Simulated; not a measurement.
# AsHS (singlet): PBE, BLYP, r2SCAN, B97M-V, PBE0, B3LYP, wB97M-V, B2PLYP over vertical spin and charge gaps, def2-QZVPP

Aim: run AsHS (singlet) with these functionals over vertical spin and charge gaps, and hold them against the top wave-function level at the same points.

Method: def2-QZVPP, all electrons in the functionals, frozen cores in the correlation of double hybrids and RPA; program: unnamed code, Gaussian basis.

To be run: PBE, BLYP, r2SCAN, B97M-V, PBE0, B3LYP, wB97M-V, B2PLYP, at charge 0, singlet; charge 0, triplet; charge 1, doublet.

6 further runs of the same task are left out: 6 set aside as unsound or not needed.

### 1 What is computed

The geometry is a PBE0/def2-TZVP stationary point (not a proven minimum). No spin-orbit coupling is included. The filled d shell of As may be among the frozen orbitals whatever the setting's name suggests; the logs give the count.

3 atoms, charge 0, spin multiplicity 1.

Atoms are counted from 1 here; the program's logs count them from 0.

Bond lengths: S1–As2 2.097 Å, S1–H3 1.362 Å. Angles: As2–S1–H3 105.1°.

Coordinates:

```xyz
3
charge 0, multiplicity 1
S     0.00000   -0.07984    1.44952
As    0.00000    0.01780   -0.64547
H     0.00000    1.21700    1.86556
```

No dispersion term is added; B97M-V, wB97M-V hold VV10 nonlocal correlation. B3LYP takes the VWN-RPA correlation.

The geometry shown and the zero of energy belong to the point charge 0, singlet. The yardstick, RCCSD(T), and other wave-function levels (R restricted, U unrestricted, valence and pair active spaces) come from earlier runs.

### 2 PBE, charge 0, singlet

in.yaml reads:

```yaml
crystal:
  periodic: [false, false, false]
  atoms:
    - {symbol: S, position_ang: [0.000000, -0.079840, 1.449525]}
    - {symbol: As, position_ang: [0.000000, 0.017798, -0.645467]}
    - {symbol: H, position_ang: [0.000000, 1.216996, 1.865559]}
basis:
  gaussian: {orbitals: "def2-QZVPP.json"}
magnetization: {spin_polarized: true, initial_magnetization: 0}
hamiltonian: {xc: {name: PBE}}
output: {orbitals: {seedname: orbitals}}
```

Command:

```
$ dft run in.yaml --threads 1 --pin off --events-out ev --progress --plain --max-ram 2393MiB
```

Log:

```text
Functional definition: PBE
  name "PBE"
  cite "Perdew, Burke & Ernzerhof, Phys. Rev. Lett. 77, 3865 (1996) doi:10.1103/PhysRevLett.77.3865"
  parent pbe
  parameter kappa = 0.804
  parameter beta = 0.06672455060314922
  exchange = pbe_x(kappa = kappa, mu = beta*pi^2/3)
  correlation = pbe_c(beta = beta)
877 factors; their error is unknown
mean field evaluation 1: about -71679.4653 eV, gradient 1.5e1 eV
mean field evaluation 2: about -71676.0785 eV, gradient 2.9e1 eV
mean field evaluation 4: about -71680.3044 eV, gradient 3.2e0 eV
mean field evaluation 8: about -71680.3533 eV, gradient 1.2e-1 eV
mean field evaluation 16: about -71680.3473 eV, gradient 7.8e-4 eV
mean field evaluation 32: about -71679.4653 eV, gradient 1.5e1 eV
mean field evaluation 64: about -71678.6960 eV, gradient 8.1e-1 eV
mean field -71680.54029555 eV, -2634.2112690462 hartree, gradient 2.0e-5 eV, S^2 0.736924; 11 other end points of the search recorded, 0 dependent functions left out
reference -71680.54032670 eV, -2634.2112701911 hartree; 25, 25 occupied and 164, 164 virtual orbitals, 877 factors
Total energy: -71680.54032670 eV, -2634.2112701911 hartree
```

Wall time 21 s (1 thread of Arm Neoverse V2, shared host); peak memory 0.41 GiB.

From the report: ⟨S²⟩ of the determinant 0.737 (pure singlet: 0.00). The determinant is far from a pure spin state, so its energy mixes those of several spin states (harmless only where they are near-degenerate, as at dissociation).

### 3 PBE, charge 0, triplet

in.yaml, as its differences from that of step 2:

```diff
@@ -8,3 +8,3 @@
   gaussian: {orbitals: "def2-QZVPP.json"}
-magnetization: {spin_polarized: true, initial_magnetization: 0}
+magnetization: {spin_polarized: true, initial_magnetization: 2}
 hamiltonian: {xc: {name: PBE}}
```

Same command.

Log:

```text
Functional definition: PBE
  name "PBE"
  cite "Perdew, Burke & Ernzerhof, Phys. Rev. Lett. 77, 3865 (1996) doi:10.1103/PhysRevLett.77.3865"
  parent pbe
  parameter kappa = 0.804
  parameter beta = 0.06672455060314922
  exchange = pbe_x(kappa = kappa, mu = beta*pi^2/3)
  correlation = pbe_c(beta = beta)
877 factors; their error is unknown
mean field evaluation 1: about -71679.6658 eV, gradient 1.5e1 eV
mean field evaluation 2: about -71677.8304 eV, gradient 2.4e1 eV
mean field evaluation 4: about -71680.5864 eV, gradient 1.6e0 eV
mean field evaluation 8: about -71680.5997 eV, gradient 6.8e-2 eV
mean field evaluation 16: about -71680.5934 eV, gradient 4.3e-5 eV
mean field -71680.59341694 eV, -2634.2132212214 hartree, gradient 4.3e-5 eV, S^2 2.004102; 0 other end points of the search recorded, 0 dependent functions left out
reference -71680.59344956 eV, -2634.2132224201 hartree; 26, 24 occupied and 163, 165 virtual orbitals, 877 factors
Total energy: -71680.59344956 eV, -2634.2132224201 hartree
```

It took 4.5 s on 1 thread of Arm Neoverse V2, shared host.

From the report: ⟨S²⟩ of the determinant 2.004 (pure triplet: 2.00).

From charge 0, singlet: -5.1 kJ/mol.

### 4 PBE, charge 1, doublet

in.yaml, as its differences from that of step 3:

```diff
@@ -8,3 +8,4 @@
   gaussian: {orbitals: "def2-QZVPP.json"}
-magnetization: {spin_polarized: true, initial_magnetization: 2}
+total_charge: 1
+magnetization: {spin_polarized: true, initial_magnetization: 1}
 hamiltonian: {xc: {name: PBE}}
```

The command is unchanged.

Log:

```text
Functional definition: PBE
  name "PBE"
  cite "Perdew, Burke & Ernzerhof, Phys. Rev. Lett. 77, 3865 (1996) doi:10.1103/PhysRevLett.77.3865"
  parent pbe
  parameter kappa = 0.804
  parameter beta = 0.06672455060314922
  exchange = pbe_x(kappa = kappa, mu = beta*pi^2/3)
  correlation = pbe_c(beta = beta)
877 factors; their error is unknown
mean field evaluation 1: about -71666.5499 eV, gradient 3.4e1 eV
mean field evaluation 2: about -71609.6100 eV, gradient 9.0e1 eV
mean field evaluation 4: about -71672.1702 eV, gradient 9.9e0 eV
mean field evaluation 8: about -71672.6444 eV, gradient 5.6e-2 eV
mean field evaluation 16: about -71672.6385 eV, gradient 1.0e-4 eV
mean field evaluation 32: about -71671.3126 eV, gradient 6.4e0 eV
mean field -71672.63853881 eV, -2633.9208848421 hartree, gradient 5.3e-5 eV, S^2 0.759358; 3 other end points of the search recorded, 0 dependent functions left out
reference -71672.63857426 eV, -2633.9208861447 hartree; 25, 24 occupied and 164, 165 virtual orbitals, 877 factors
Total energy: -71672.63857426 eV, -2633.9208861447 hartree
```

It took 10 s on 1 thread of Arm Neoverse V2, shared host; peak memory 0.34 GiB.

From the report: ⟨S²⟩ of the determinant 0.759 (pure doublet: 0.75).

From charge 0, singlet: +762.4 kJ/mol.

### 5 BLYP, charge 0, singlet

in.yaml, as its differences from that of step 4:

```diff
@@ -8,5 +8,3 @@
   gaussian: {orbitals: "def2-QZVPP.json"}
-total_charge: 1
-magnetization: {spin_polarized: true, initial_magnetization: 1}
-hamiltonian: {xc: {name: PBE}}
-output: {orbitals: {seedname: orbitals}}
+magnetization: {spin_polarized: true, initial_magnetization: 0}
+hamiltonian: {xc: {name: BLYP}}
```

The command is unchanged.

Log (excerpt; [...] marks lines left out):

```text
Functional definition: BLYP
  name "BLYP"
  cite "Becke, Phys. Rev. A 38, 3098 (1988) doi:10.1103/PhysRevA.38.3098"
  cite "Lee, Yang & Parr, Phys. Rev. B 37, 785 (1988) doi:10.1103/PhysRevB.37.785"
[...]
877 factors; their error is unknown
[...]
mean field -71695.76619559 eV, -2634.7708105523 hartree, gradient 1.7e-5 eV, S^2 0.692761; 11 other end points of the search recorded, 0 dependent functions left out
reference -71695.76644929 eV, -2634.7708198754 hartree; 25, 25 occupied and 164, 164 virtual orbitals, 877 factors
Total energy: -71695.76644929 eV, -2634.7708198754 hartree
```

Wall time 20 s (1 thread of Arm Neoverse V2, shared host); peak memory 0.41 GiB.

From the report: ⟨S²⟩ of the determinant 0.693 (pure singlet: 0.00). The determinant is far from a pure spin state, so its energy mixes those of several spin states (harmless only where they are near-degenerate, as at dissociation).

### 6 BLYP, charge 0, triplet

in.yaml, as its differences from that of step 5:

```diff
@@ -8,3 +8,3 @@
   gaussian: {orbitals: "def2-QZVPP.json"}
-magnetization: {spin_polarized: true, initial_magnetization: 0}
+magnetization: {spin_polarized: true, initial_magnetization: 2}
 hamiltonian: {xc: {name: BLYP}}
```

Launched as before.

Log:

```text
Functional definition: BLYP
  name "BLYP"
  cite "Becke, Phys. Rev. A 38, 3098 (1988) doi:10.1103/PhysRevA.38.3098"
  cite "Lee, Yang & Parr, Phys. Rev. B 37, 785 (1988) doi:10.1103/PhysRevB.37.785"
  parameter beta = 0.0042
  parameter a = 0.04918
  parameter b = 0.132
  parameter c = 0.2533
  parameter d = 0.349
  exchange = b88_x(beta = beta)
  correlation = lyp_c(a = a, b = b, c = c, d = d)
877 factors; their error is unknown
mean field evaluation 1: about -71694.7123 eV, gradient 1.6e1 eV
mean field evaluation 2: about -71692.2877 eV, gradient 2.7e1 eV
mean field evaluation 4: about -71695.7375 eV, gradient 1.6e0 eV
mean field evaluation 8: about -71695.7507 eV, gradient 6.8e-2 eV
mean field evaluation 16: about -71695.7444 eV, gradient 5.3e-5 eV
mean field -71695.74436092 eV, -2634.7700081427 hartree, gradient 5.3e-5 eV, S^2 2.003186; 0 other end points of the search recorded, 0 dependent functions left out
reference -71695.74461930 eV, -2634.7700176382 hartree; 26, 24 occupied and 163, 165 virtual orbitals, 877 factors
Total energy: -71695.74461930 eV, -2634.7700176382 hartree
```

Run time: 4.4 s. Hardware: 1 thread of Arm Neoverse V2, shared host.

From the report: ⟨S²⟩ of the determinant 2.003 (pure triplet: 2.00).

From charge 0, singlet: +2.1 kJ/mol.

### 7 BLYP, charge 1, doublet

in.yaml, as its differences from that of step 6:

```diff
@@ -8,3 +8,4 @@
   gaussian: {orbitals: "def2-QZVPP.json"}
-magnetization: {spin_polarized: true, initial_magnetization: 2}
+total_charge: 1
+magnetization: {spin_polarized: true, initial_magnetization: 1}
 hamiltonian: {xc: {name: BLYP}}
```

The command is unchanged.

Log:

```text
Functional definition: BLYP
  name "BLYP"
  cite "Becke, Phys. Rev. A 38, 3098 (1988) doi:10.1103/PhysRevA.38.3098"
  cite "Lee, Yang & Parr, Phys. Rev. B 37, 785 (1988) doi:10.1103/PhysRevB.37.785"
  parameter beta = 0.0042
  parameter a = 0.04918
  parameter b = 0.132
  parameter c = 0.2533
  parameter d = 0.349
  exchange = b88_x(beta = beta)
  correlation = lyp_c(a = a, b = b, c = c, d = d)
877 factors; their error is unknown
mean field evaluation 1: about -71681.4946 eV, gradient 3.5e1 eV
mean field evaluation 2: about -71621.8026 eV, gradient 9.2e1 eV
mean field evaluation 4: about -71687.4309 eV, gradient 1.1e1 eV
mean field evaluation 8: about -71688.0052 eV, gradient 5.5e-2 eV
mean field evaluation 16: about -71687.9997 eV, gradient 1.0e-4 eV
mean field evaluation 32: about -71686.6943 eV, gradient 6.3e0 eV
mean field -71687.99974364 eV, -2634.4853987075 hartree, gradient 5.9e-5 eV, S^2 0.755660; 3 other end points of the search recorded, 0 dependent functions left out
reference -71688.00000951 eV, -2634.4854084780 hartree; 25, 24 occupied and 164, 165 virtual orbitals, 877 factors
Total energy: -71688.00000951 eV, -2634.4854084780 hartree
```

Wall time 11 s (1 thread of Arm Neoverse V2, shared host); peak memory 0.34 GiB.

From the report: ⟨S²⟩ of the determinant 0.756 (pure doublet: 0.75).

From charge 0, singlet: +749.3 kJ/mol.

### 8 r2SCAN, charge 0, singlet

in.yaml, as its differences from that of step 7:

```diff
@@ -8,4 +8,3 @@
   gaussian: {orbitals: "def2-QZVPP.json"}
-total_charge: 1
-magnetization: {spin_polarized: true, initial_magnetization: 1}
-hamiltonian: {xc: {name: BLYP}}
+magnetization: {spin_polarized: true, initial_magnetization: 0}
+hamiltonian: {xc: {name: r2SCAN}}
```

The command is unchanged.

Log (excerpt; [...] marks lines left out):

```text
Functional definition: r2SCAN
  name "r2SCAN"
  cite "Furness, Kaplan, Ning, Perdew & Sun, J. Phys. Chem. Lett. 11, 8208 (2020) doi:10.1021/acs.jpclett.0c02405"
  cite "Furness, Kaplan, Ning, Perdew & Sun, J. Phys. Chem. Lett. 11, 9248 (2020) doi:10.1021/acs.jpclett.0c03077"
  parent r2scan
[...]
877 factors; their error is unknown
[...]
mean field -71693.21099422 eV, -2634.6769086337 hartree, gradient 1.5e-5 eV, S^2 0.841447; 8 other end points of the search recorded, 0 dependent functions left out
reference -71693.21100700 eV, -2634.6769091036 hartree; 25, 25 occupied and 164, 164 virtual orbitals, 877 factors
Total energy: -71693.21100700 eV, -2634.6769091036 hartree
```

It took 54 s on 1 thread of Arm Neoverse V2, shared host; peak memory 0.47 GiB.

From the report: ⟨S²⟩ of the determinant 0.841 (pure singlet: 0.00). The determinant is far from a pure spin state, so its energy mixes those of several spin states (harmless only where they are near-degenerate, as at dissociation).

### 9 r2SCAN, charge 0, triplet

in.yaml, as its differences from that of step 8:

```diff
@@ -8,3 +8,3 @@
   gaussian: {orbitals: "def2-QZVPP.json"}
-magnetization: {spin_polarized: true, initial_magnetization: 0}
+magnetization: {spin_polarized: true, initial_magnetization: 2}
 hamiltonian: {xc: {name: r2SCAN}}
```

Launched as before.

Log:

```text
Functional definition: r2SCAN
  name "r2SCAN"
  cite "Furness, Kaplan, Ning, Perdew & Sun, J. Phys. Chem. Lett. 11, 8208 (2020) doi:10.1021/acs.jpclett.0c02405"
  cite "Furness, Kaplan, Ning, Perdew & Sun, J. Phys. Chem. Lett. 11, 9248 (2020) doi:10.1021/acs.jpclett.0c03077"
  parent r2scan
  parameter k0 = 0.174
  parameter k1 = 0.065
  parameter a1 = 4.9479
  exchange = r2scan_x(k0 = k0, k1 = k1, a1 = a1)
  correlation = r2scan_c
877 factors; their error is unknown
mean field evaluation 1: about -71692.6230 eV, gradient 1.2e1 eV
mean field evaluation 2: about -71692.0924 eV, gradient 1.6e1 eV
mean field evaluation 4: about -71693.3133 eV, gradient 1.5e0 eV
mean field evaluation 8: about -71693.3211 eV, gradient 6.4e-2 eV
mean field evaluation 16: about -71693.3148 eV, gradient 1.0e-4 eV
mean field -71693.31480380 eV, -2634.6807235656 hartree, gradient 4.2e-5 eV, S^2 2.009760; 0 other end points of the search recorded, 0 dependent functions left out
reference -71693.31481672 eV, -2634.6807240402 hartree; 26, 24 occupied and 163, 165 virtual orbitals, 877 factors
Total energy: -71693.31481672 eV, -2634.6807240402 hartree
```

It took 11 s on 1 thread of Arm Neoverse V2, shared host; peak memory 0.25 GiB.

From the report: ⟨S²⟩ of the determinant 2.010 (pure triplet: 2.00).

From charge 0, singlet: -10.0 kJ/mol.

### 10 r2SCAN, charge 1, doublet

in.yaml, as its differences from that of step 9:

```diff
@@ -8,3 +8,4 @@
   gaussian: {orbitals: "def2-QZVPP.json"}
-magnetization: {spin_polarized: true, initial_magnetization: 2}
+total_charge: 1
+magnetization: {spin_polarized: true, initial_magnetization: 1}
 hamiltonian: {xc: {name: r2SCAN}}
```

Same command.

Log (excerpt; [...] marks lines left out):

```text
Functional definition: r2SCAN
  name "r2SCAN"
  cite "Furness, Kaplan, Ning, Perdew & Sun, J. Phys. Chem. Lett. 11, 8208 (2020) doi:10.1021/acs.jpclett.0c02405"
  cite "Furness, Kaplan, Ning, Perdew & Sun, J. Phys. Chem. Lett. 11, 9248 (2020) doi:10.1021/acs.jpclett.0c03077"
  parent r2scan
[...]
877 factors; their error is unknown
[...]
mean field -71685.15148808 eV, -2634.3807272460 hartree, gradient 4.9e-5 eV, S^2 0.763739; 5 other end points of the search recorded, 0 dependent functions left out
reference -71685.15150192 eV, -2634.3807277549 hartree; 25, 24 occupied and 164, 165 virtual orbitals, 877 factors
Total energy: -71685.15150192 eV, -2634.3807277549 hartree
```

Run time: 25 s. Hardware: 1 thread of Arm Neoverse V2, shared host; peak memory 0.38 GiB.

From the report: ⟨S²⟩ of the determinant 0.764 (pure doublet: 0.75).

From charge 0, singlet: +777.6 kJ/mol.

### 11 B97M-V, charge 0, singlet

in.yaml, as its differences from that of step 10:

```diff
@@ -8,4 +8,3 @@
   gaussian: {orbitals: "def2-QZVPP.json"}
-total_charge: 1
-magnetization: {spin_polarized: true, initial_magnetization: 1}
-hamiltonian: {xc: {name: r2SCAN}}
+magnetization: {spin_polarized: true, initial_magnetization: 0}
+hamiltonian: {xc: {name: B97M-V}}
```

Same command.

Log (excerpt; [...] marks lines left out):

```text
Functional definition: B97M-V
  name "B97M-V"
  cite "Mardirossian & Head-Gordon, J. Chem. Phys. 142, 074111 (2015) doi:10.1063/1.4907719"
  cite "Becke, J. Chem. Phys. 107, 8554 (1997) doi:10.1063/1.475007"
  cite "Vydrov & Van Voorhis, J. Chem. Phys. 133, 244103 (2010) doi:10.1063/1.3521275"
  # Of w^i u^j: cxij and so on, Table III.
[...]
  gx(w, u) = cx00 + cx01*u + cx02*u^2 + (cx10 + cx11*u)*w
  gss(w, u) = css00 + css02*u^2 + css10*w + (css32*w^3 + css42*w^4)*u^2
  gos(w, u) = cos00 + cos01*u + cos03*u^3 + cos10*w + cos32*w^3*u^2
[...]
      + integral(e_c_pw_mod_opposite_spin*gos(b97_w_opposite, b97_u_opposite)) + vv10(b, c)
877 factors; their error is unknown
[...]
mean field -71680.02335616 eV, -2634.1922718741 hartree, gradient 2.0e-5 eV, S^2 0.750022; 9 other end points of the search recorded, 0 dependent functions left out
reference -71680.02340221 eV, -2634.1922735662 hartree; 25, 25 occupied and 164, 164 virtual orbitals, 877 factors
Total energy: -71680.02340221 eV, -2634.1922735662 hartree
```

Run time: 80 s. Hardware: 1 thread of Arm Neoverse V2, shared host; peak memory 0.52 GiB.

From the report: ⟨S²⟩ of the determinant 0.750 (pure singlet: 0.00). The determinant is far from a pure spin state, so its energy mixes those of several spin states (harmless only where they are near-degenerate, as at dissociation).

### 12 B97M-V, charge 0, triplet

in.yaml, as its differences from that of step 11:

```diff
@@ -8,3 +8,3 @@
   gaussian: {orbitals: "def2-QZVPP.json"}
-magnetization: {spin_polarized: true, initial_magnetization: 0}
+magnetization: {spin_polarized: true, initial_magnetization: 2}
 hamiltonian: {xc: {name: B97M-V}}
```

Launched as before.

Log (excerpt; [...] marks lines left out):

```text
Functional definition: B97M-V
  name "B97M-V"
  cite "Mardirossian & Head-Gordon, J. Chem. Phys. 142, 074111 (2015) doi:10.1063/1.4907719"
  cite "Becke, J. Chem. Phys. 107, 8554 (1997) doi:10.1063/1.475007"
  cite "Vydrov & Van Voorhis, J. Chem. Phys. 133, 244103 (2010) doi:10.1063/1.3521275"
  # Of w^i u^j: cxij and so on, Table III.
[...]
  gx(w, u) = cx00 + cx01*u + cx02*u^2 + (cx10 + cx11*u)*w
  gss(w, u) = css00 + css02*u^2 + css10*w + (css32*w^3 + css42*w^4)*u^2
  gos(w, u) = cos00 + cos01*u + cos03*u^3 + cos10*w + cos32*w^3*u^2
[...]
      + integral(e_c_pw_mod_opposite_spin*gos(b97_w_opposite, b97_u_opposite)) + vv10(b, c)
877 factors; their error is unknown
[...]
mean field -71680.10794233 eV, -2634.1953803583 hartree, gradient 1.6e-5 eV, S^2 2.006849; 0 other end points of the search recorded, 0 dependent functions left out
reference -71680.10798969 eV, -2634.1953820989 hartree; 26, 24 occupied and 163, 165 virtual orbitals, 877 factors
Total energy: -71680.10798969 eV, -2634.1953820989 hartree
```

Wall time 20 s (1 thread of Arm Neoverse V2, shared host); peak memory 0.31 GiB.

From the report: ⟨S²⟩ of the determinant 2.007 (pure triplet: 2.00).

From charge 0, singlet: -8.2 kJ/mol.

### 13 B97M-V, charge 1, doublet

in.yaml, as its differences from that of step 12:

```diff
@@ -8,3 +8,4 @@
   gaussian: {orbitals: "def2-QZVPP.json"}
-magnetization: {spin_polarized: true, initial_magnetization: 2}
+total_charge: 1
+magnetization: {spin_polarized: true, initial_magnetization: 1}
 hamiltonian: {xc: {name: B97M-V}}
```

Launched as before.

Log (excerpt; [...] marks lines left out):

```text
Functional definition: B97M-V
  name "B97M-V"
  cite "Mardirossian & Head-Gordon, J. Chem. Phys. 142, 074111 (2015) doi:10.1063/1.4907719"
  cite "Becke, J. Chem. Phys. 107, 8554 (1997) doi:10.1063/1.475007"
  cite "Vydrov & Van Voorhis, J. Chem. Phys. 133, 244103 (2010) doi:10.1063/1.3521275"
  # Of w^i u^j: cxij and so on, Table III.
[...]
  gx(w, u) = cx00 + cx01*u + cx02*u^2 + (cx10 + cx11*u)*w
  gss(w, u) = css00 + css02*u^2 + css10*w + (css32*w^3 + css42*w^4)*u^2
  gos(w, u) = cos00 + cos01*u + cos03*u^3 + cos10*w + cos32*w^3*u^2
[...]
      + integral(e_c_pw_mod_opposite_spin*gos(b97_w_opposite, b97_u_opposite)) + vv10(b, c)
877 factors; their error is unknown
[...]
mean field -71672.06241607 eV, -2633.8997127218 hartree, gradient 4.4e-5 eV, S^2 0.760911; 3 other end points of the search recorded, 0 dependent functions left out
reference -71672.06246751 eV, -2633.8997146123 hartree; 25, 24 occupied and 164, 165 virtual orbitals, 877 factors
Total energy: -71672.06246751 eV, -2633.8997146123 hartree
```

Run time: 52 s. Hardware: 1 thread of Arm Neoverse V2, shared host; peak memory 0.45 GiB.

From the report: ⟨S²⟩ of the determinant 0.761 (pure doublet: 0.75).

From charge 0, singlet: +768.1 kJ/mol.

### 14 PBE0, charge 0, singlet

in.yaml, as its differences from that of step 13:

```diff
@@ -8,4 +8,4 @@
   gaussian: {orbitals: "def2-QZVPP.json"}
-total_charge: 1
-magnetization: {spin_polarized: true, initial_magnetization: 1}
-hamiltonian: {xc: {name: B97M-V}}
+magnetization: {spin_polarized: true, initial_magnetization: 0}
+hamiltonian: {xc: {name: PBE0}}
+output: {orbitals: {seedname: orbitals}}
```

Launched as before.

Log:

```text
Functional definition: PBE0
  name "PBE0"
  cite "Adamo & Barone, J. Chem. Phys. 110, 6158 (1999) doi:10.1063/1.478522"
  cite "Perdew, Burke & Ernzerhof, Phys. Rev. Lett. 77, 3865 (1996) doi:10.1103/PhysRevLett.77.3865"
  parent pbe
  parameter a = 0.25
  parameter kappa = 0.804
  parameter beta = 0.06672455060314922
  exchange = (1 - a)*pbe_x(kappa = kappa, mu = beta*pi^2/3) + a*exact_x
  correlation = pbe_c(beta = beta)
994 factors; their error is unknown
mean field evaluation 1: about -71682.1998 eV, gradient 9.6e0 eV
mean field evaluation 2: about -71681.9353 eV, gradient 1.2e1 eV
mean field evaluation 4: about -71682.5710 eV, gradient 1.0e0 eV
mean field evaluation 8: about -71682.7275 eV, gradient 2.4e-2 eV
mean field evaluation 16: about -71682.8059 eV, gradient 7.0e-1 eV
mean field evaluation 32: about -71683.0032 eV, gradient 3.8e-6 eV
mean field -71683.00319266 eV, -2634.3017788456 hartree, gradient 3.8e-6 eV, S^2 0.808392; 4 other end points of the search recorded, 0 dependent functions left out
reference -71683.00321628 eV, -2634.3017797135 hartree; 25, 25 occupied and 164, 164 virtual orbitals, 994 factors
Total energy: -71683.00321628 eV, -2634.3017797135 hartree
```

Run time: 26 s. Hardware: 1 thread of Arm Neoverse V2, shared host; peak memory 0.7 GiB.

From the report: ⟨S²⟩ of the determinant 0.808 (pure singlet: 0.00). The determinant is far from a pure spin state, so its energy mixes those of several spin states (harmless only where they are near-degenerate, as at dissociation).

(Continued in part 2 of 2.)
